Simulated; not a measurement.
**GeHO (doublet): a spread of methods, bases and active spaces at angle O2–Ge1–H3 = 138.0°**

What do other methods, bases and active spaces give for GeHO (doublet) at this geometry, and how long do they take?

Program: an electronic-structure code, Gaussian basis. Level of theory: the settings change from run to run. These are calculated values, not measurements.

## Step 1: The system

The geometry derives from a PBE0/def2-TZVP stationary point (not a proven minimum). One angle is set to the value named; bond lengths are kept. No spin-orbit coupling is included. The filled d shell of Ge may be among the frozen orbitals whatever the setting's name suggests; the logs give the count.

3 atoms, charge 0, spin multiplicity 2.

Atoms are counted from 1 here; the program's logs count them from 0.

Bond lengths: Ge1–O2 1.651 Å, Ge1–H3 1.599 Å. Angles: O2–Ge1–H3 138.0°.

Coordinates:

```
atom   x (Å)    y (Å)    z (Å)
 Ge1  0.0000   0.0262   0.2804
  O2  0.0000  -0.1974  -1.3558
  H3  0.0000   1.2470   1.3128
```

## Step 2: MRCISD+Q(3,2)/STO-3G

Contents of in.yaml:

```yaml
crystal:
  periodic: [false, false, false]
  atoms:
    - {symbol: Ge, position_ang: [0.000000, 0.026170, 0.280407]}
    - {symbol: O, position_ang: [0.000000, -0.197377, -1.355804]}
    - {symbol: H, position_ang: [0.000000, 1.247020, 1.312842]}
basis:
  gaussian: {orbitals: STO-3G}
magnetization: {spin_polarized: false, initial_magnetization: 1}
correlation: {method: fic_mrcisd_q, electrons: outside_noble_gas, active_space: {window: {electrons: 3, orbitals: 2}}}
```

Command:

```console
dft run in.yaml --threads 1 --pin off --events-out ev --progress --plain --max-ram 2393MiB
```

The log of the run, shortened:

```text
Functional definition: HF
  name "HF"
  cite "Fock, Z. Phys. 61, 126 (1930) doi:10.1007/BF01340294"
  parent pbe
[...]
262 factors; integrals over basis functions are off by at most 2.5e-5 eV
[...]
mean field -57852.92067207 eV, -2126.0556205804 hartree, gradient 2.1e-6 eV, S^2 0.750000; 5 other end points of the search recorded, 0 dependent functions left out
reference -57852.92067207 eV, -2126.0556205804 hartree; 21, 20 occupied and 3, 4 virtual orbitals, 262 factors
state -57852.92067207 eV, -2126.0556205804 hartree
contracted CI cycle   1: correlation 0.00000000 eV, 0.0000000000 hartree, residual 9.23e0 eV
contracted CI cycle   2: correlation -2.19586080 eV, -0.0806963958 hartree, residual 3.09e0 eV
contracted CI cycle   3: correlation -2.58337339 eV, -0.0949372210 hartree, residual 1.20e0 eV
contracted CI cycle   4: correlation -2.65575801 eV, -0.0975973067 hartree, residual 6.29e-1 eV
contracted CI cycle   5: correlation -2.67246492 eV, -0.0982112745 hartree, residual 2.68e-1 eV
contracted CI cycle   6: correlation -2.67493686 eV, -0.0983021166 hartree, residual 1.12e-1 eV
contracted CI cycle   7: correlation -2.67541717 eV, -0.0983197677 hartree, residual 5.56e-2 eV
contracted CI cycle   8: correlation -2.67553171 eV, -0.0983239769 hartree, residual 2.14e-2 eV
contracted CI cycle   9: correlation -2.67554938 eV, -0.0983246260 hartree, residual 8.93e-3 eV
contracted CI cycle  10: correlation -2.67555271 eV, -0.0983247487 hartree, residual 4.09e-3 eV
contracted CI cycle  11: correlation -2.67555332 eV, -0.0983247711 hartree, residual 1.57e-3 eV
state -57852.92067207 eV, -2126.0556205804 hartree; corrected -57855.98646267 eV, -2126.1682863071 hartree
WARN: 1 active orbitals are nearly empty or full. The corrections depend on them more than the energy does, and are more stable in an active space without them
Total energy: -57855.98646267 eV, -2126.1682863071 hartree
```

It took 1.8 s on 1 thread of Intel Xeon Platinum 8259CL at 2.50GHz, shared host.

From the report: 2 determinants; active occupations 2.00, 1.00. The report marks this result as in doubt.

## Step 3: HF/6-31G

Contents of in.yaml:

```yaml
crystal:
  periodic: [false, false, false]
  atoms:
    - {symbol: Ge, position_ang: [0.000000, 0.026170, 0.280407]}
    - {symbol: O, position_ang: [0.000000, -0.197377, -1.355804]}
    - {symbol: H, position_ang: [0.000000, 1.247020, 1.312842]}
basis:
  gaussian: {orbitals: 6-31G}
magnetization: {spin_polarized: true, initial_magnetization: 1}
hamiltonian: {xc: hf, pseudopotentials: {relativity: scalar}}
output: {forces: true, orbitals: {seedname: orbitals}}
```

The command is unchanged.

The log of the run, shortened:

```text
Functional definition: HF
  name "HF"
  cite "Fock, Z. Phys. 61, 126 (1930) doi:10.1007/BF01340294"
  parent pbe
[...]
363 factors; integrals over basis functions are off by at most 3.6e-4 eV
[...]
mean field -58988.15837761 eV, -2167.7748367673 hartree, gradient 2.8e-5 eV, S^2 1.292096; 4 other end points of the search recorded, 0 dependent functions left out
[...]
reference -58988.15837761 eV, -2167.7748367673 hartree; 21, 20 occupied and 19, 20 virtual orbitals, 363 factors
Total energy: -58988.15837761 eV, -2167.7748367673 hartree
Relativity: scalar
Atom 0 at     0.000000     0.026170     0.280407 Å, force     0.000000    -0.599129     2.958499 eV/Å
Atom 1 at     0.000000    -0.197377    -1.355804 Å, force     0.000000     0.392855    -2.203034 eV/Å
Atom 2 at     0.000000     1.247020     1.312842 Å, force    -0.000000     0.206274    -0.755465 eV/Å
Dipole moment:     0.000000     0.169019     0.640371 e Å
```

It took 3 s on 1 thread of Intel Xeon Platinum 8259CL at 2.50GHz, shared host.

From the report: ⟨S²⟩ of the determinant 1.292 (pure doublet: 0.75). The determinant is far from a pure spin state, so its energy mixes those of several spin states (harmless only where they are near-degenerate, as at dissociation).

## Step 4: HF/cc-pVDZ

Contents of in.yaml:

```yaml
crystal:
  periodic: [false, false, false]
  atoms:
    - {symbol: Ge, position_ang: [0.000000, 0.026170, 0.280407]}
    - {symbol: O, position_ang: [0.000000, -0.197377, -1.355804]}
    - {symbol: H, position_ang: [0.000000, 1.247020, 1.312842]}
basis:
  gaussian: {orbitals: cc-pVDZ}
magnetization: {spin_polarized: false, initial_magnetization: 1}
hamiltonian: {xc: hf}
scf: {lower_state_search: full}
output: {orbitals: {seedname: orbitals}}
```

The command is unchanged.

The log of the run:

```text
Functional definition: HF
  name "HF"
  cite "Fock, Z. Phys. 61, 126 (1930) doi:10.1007/BF01340294"
  parent pbe
  exchange = exact_x
  correlation = 0
503 factors; integrals over basis functions are off by at most 1.3e-3 eV
mean field evaluation 1: about -58518.0633 eV, gradient 4.5e1 eV
mean field evaluation 2: about -58518.0672 eV, gradient 4.5e1 eV
mean field evaluation 4: about -58523.0452 eV, gradient 5.6e0 eV
mean field evaluation 8: about -58523.1983 eV, gradient 4.6e-1 eV
mean field evaluation 16: about -58494.7532 eV, gradient 4.5e1 eV
mean field evaluation 32: about -58521.3802 eV, gradient 4.7e-1 eV
mean field evaluation 64: about -58518.8133 eV, gradient 3.7e1 eV
mean field evaluation 96: about -58522.4911 eV, gradient 8.6e0 eV
mean field evaluation 128: about -58523.1967 eV, gradient 3.2e-1 eV
mean field -58523.20324963 eV, -2150.6880509720 hartree, gradient 8.4e-6 eV, S^2 0.750000; 5 other end points of the search recorded, 0 dependent functions left out
reference -58523.20324963 eV, -2150.6880509720 hartree; 21, 20 occupied and 25, 26 virtual orbitals, 503 factors
Total energy: -58523.20324963 eV, -2150.6880509720 hartree
```

It took 1.7 s on 1 thread of Intel Xeon Platinum 8259CL at 2.50GHz, shared host.

## Step 5: MP2 on UHF/cc-pVDZ

Contents of in.yaml:

```yaml
crystal:
  periodic: [false, false, false]
  atoms:
    - {symbol: Ge, position_ang: [0.000000, 0.026170, 0.280407]}
    - {symbol: O, position_ang: [0.000000, -0.197377, -1.355804]}
    - {symbol: H, position_ang: [0.000000, 1.247020, 1.312842]}
basis:
  gaussian: {orbitals: cc-pVDZ}
magnetization: {spin_polarized: true, initial_magnetization: 1}
correlation: {method: mp2, electrons: all}
```

Same command.

The log of the run, shortened:

```text
Functional definition: HF
  name "HF"
  cite "Fock, Z. Phys. 61, 126 (1930) doi:10.1007/BF01340294"
  parent pbe
[...]
503 factors; integrals over basis functions are off by at most 1.3e-3 eV
[...]
mean field -58523.37007938 eV, -2150.6941818524 hartree, gradient 2.0e-6 eV, S^2 1.200893; 18 other end points of the search recorded, 0 dependent functions left out
reference -58523.37007938 eV, -2150.6941818524 hartree; 21, 20 occupied and 25, 26 virtual orbitals, 503 factors
second order -7.55036243 eV of doubles, -0.00000000 eV of singles
Total energy: -58530.92044181 eV, -2150.9716525539 hartree
```

Run time: 7 s. Hardware: 1 thread of Intel Xeon Platinum 8259CL at 2.50GHz, shared host.

From the report: ⟨S²⟩ of the determinant 1.201 (pure doublet: 0.75).

## Step 6: CISD/6-31G*

Contents of in.yaml:

```yaml
crystal:
  periodic: [false, false, false]
  atoms:
    - {symbol: Ge, position_ang: [0.000000, 0.026170, 0.280407]}
    - {symbol: O, position_ang: [0.000000, -0.197377, -1.355804]}
    - {symbol: H, position_ang: [0.000000, 1.247020, 1.312842]}
basis:
  gaussian: {orbitals: "6-31G*"}
magnetization: {spin_polarized: false, initial_magnetization: 1}
correlation: {active_space: {ras: {orbitals: [10, 1, 31], electrons: 21, max_holes: 2, max_particles: 2}, fixed_orbitals: true}}
```

The command is unchanged.

The log of the run:

```text
Functional definition: HF
  name "HF"
  cite "Fock, Z. Phys. 61, 126 (1930) doi:10.1007/BF01340294"
  parent pbe
  exchange = exact_x
  correlation = 0
467 factors; integrals over basis functions are off by at most 1.0e-3 eV
mean field evaluation 1: about -58510.8598 eV, gradient 4.6e1 eV
mean field evaluation 2: about -58510.8620 eV, gradient 4.6e1 eV
mean field evaluation 4: about -58515.9448 eV, gradient 5.9e0 eV
mean field evaluation 8: about -58516.1022 eV, gradient 5.3e-1 eV
mean field evaluation 16: about -58510.8096 eV, gradient 3.2e1 eV
mean field evaluation 32: about -58514.2975 eV, gradient 6.0e-4 eV
mean field evaluation 64: about -58515.6944 eV, gradient 1.5e0 eV
mean field -58516.10913485 eV, -2150.4273470626 hartree, gradient 1.2e-6 eV, S^2 0.750000; 6 other end points of the search recorded, 0 dependent functions left out
reference -58516.10913485 eV, -2150.4273470626 hartree; 21, 20 occupied and 31, 32 virtual orbitals, 467 factors
state -58526.87109195 eV, -2150.8228416910 hartree
Total energy: -58526.87109195 eV, -2150.8228416910 hartree
```

It took 24 s on 1 thread of Intel Xeon Platinum 8259CL at 2.50GHz, shared host.

From the report: 126,762 determinants.

## Step 7: BCCD on UHF/cc-pVDZ

Contents of in.yaml:

```yaml
crystal:
  periodic: [false, false, false]
  atoms:
    - {symbol: Ge, position_ang: [0.000000, 0.026170, 0.280407]}
    - {symbol: O, position_ang: [0.000000, -0.197377, -1.355804]}
    - {symbol: H, position_ang: [0.000000, 1.247020, 1.312842]}
basis:
  gaussian: {orbitals: cc-pVDZ}
magnetization: {spin_polarized: true, initial_magnetization: 1}
correlation: {method: bccd, electrons: outside_noble_gas}
```

The command is unchanged.

The log of the run, shortened:

```text
Functional definition: HF
  name "HF"
  cite "Fock, Z. Phys. 61, 126 (1930) doi:10.1007/BF01340294"
  parent pbe
[...]
503 factors; integrals over basis functions are off by at most 1.3e-3 eV
[...]
mean field -58523.37007938 eV, -2150.6941818524 hartree, gradient 2.0e-6 eV, S^2 1.200893; 21 other end points of the search recorded, 0 dependent functions left out
determinant -58523.37007938 eV, -2150.6941818524 hartree, with singles and doubles -58531.16105364 eV, -2150.9804948755 hartree
determinant -58523.36727239 eV, -2150.6940786972 hartree, with singles and doubles -58531.20336806 eV, -2150.9820499015 hartree
determinant -58523.34541771 eV, -2150.6932755525 hartree, with singles and doubles -58531.19741557 eV, -2150.9818311516 hartree
determinant -58522.19296161 eV, -2150.6509235719 hartree, with singles and doubles -58529.02198670 eV, -2150.9018856151 hartree
[...]
determinant -58520.94133517 eV, -2150.6049271489 hartree, with singles and doubles -58527.27093661 eV, -2150.8375357112 hartree
determinant -58523.37007938 eV, -2150.6941818524 hartree, with singles and doubles -58531.20238691 eV, -2150.9820138451 hartree
determinant -58523.36727239 eV, -2150.6940786972 hartree, with singles and doubles -58531.20508689 eV, -2150.9821130673 hartree
determinant -58523.34541771 eV, -2150.6932755525 hartree, with singles and doubles -58531.20449111 eV, -2150.9820911729 hartree
15 core orbitals not correlated: weight in the atoms' cores, before any rotation towards them, 0.992 or more for the frozen orbitals, at most 0.011 for the correlated occupied ones
reference -58523.36727239 eV, -2150.6940786972 hartree; 6, 5 occupied and 25, 26 virtual orbitals, 503 factors
second order -7.64374359 eV of doubles, -0.00000000 eV of singles
cycle   1  -7.70898495 eV  change    1.3e-1 eV  update   4.4e-2
[...]
cycle  12  -7.76152210 eV  change   -1.2e-5 eV  update   1.3e-5
Total energy: -58531.12879448 eV, -2150.9793093732 hartree
```

Wall time 24 s (1 thread of Intel Xeon Platinum 8259CL at 2.50GHz, shared host).

From the report: ⟨S²⟩ of the determinant 0.782 (pure doublet: 0.75); correlation -7.7615 eV; largest double amplitude 0.09.

## Step 8: The runs in one table

 † marks a result that the program doubts.

```
                    level         correlated  functions  energy (eV)   time
   MRCISD+Q(3,2)/STO-3G †  outside noble gas         24  -57855.9865  1.8 s
HF/6-31G (relativity set)                            40  -58988.1584    3 s
               HF/cc-pVDZ                            46  -58523.2032  1.7 s
       MP2 on UHF/cc-pVDZ                all         46  -58530.9204    7 s
              CISD/6-31G*            valence         52  -58526.8711   24 s
      BCCD on UHF/cc-pVDZ  outside noble gas         46  -58531.1288   24 s
```

## Step 9: Results

| quantity | value |
| --- | --- |
| runs | 6 |
| quickest | HF/cc-pVDZ, 1.7 s |
| slowest | CISD/6-31G*, 24 s |

**Reading.** Total energies in different bases, with other cores or another treatment of relativity can't be set against each other. CISD/6-31G* took 14 times as long as HF/cc-pVDZ; the jobs differ in more than the method.
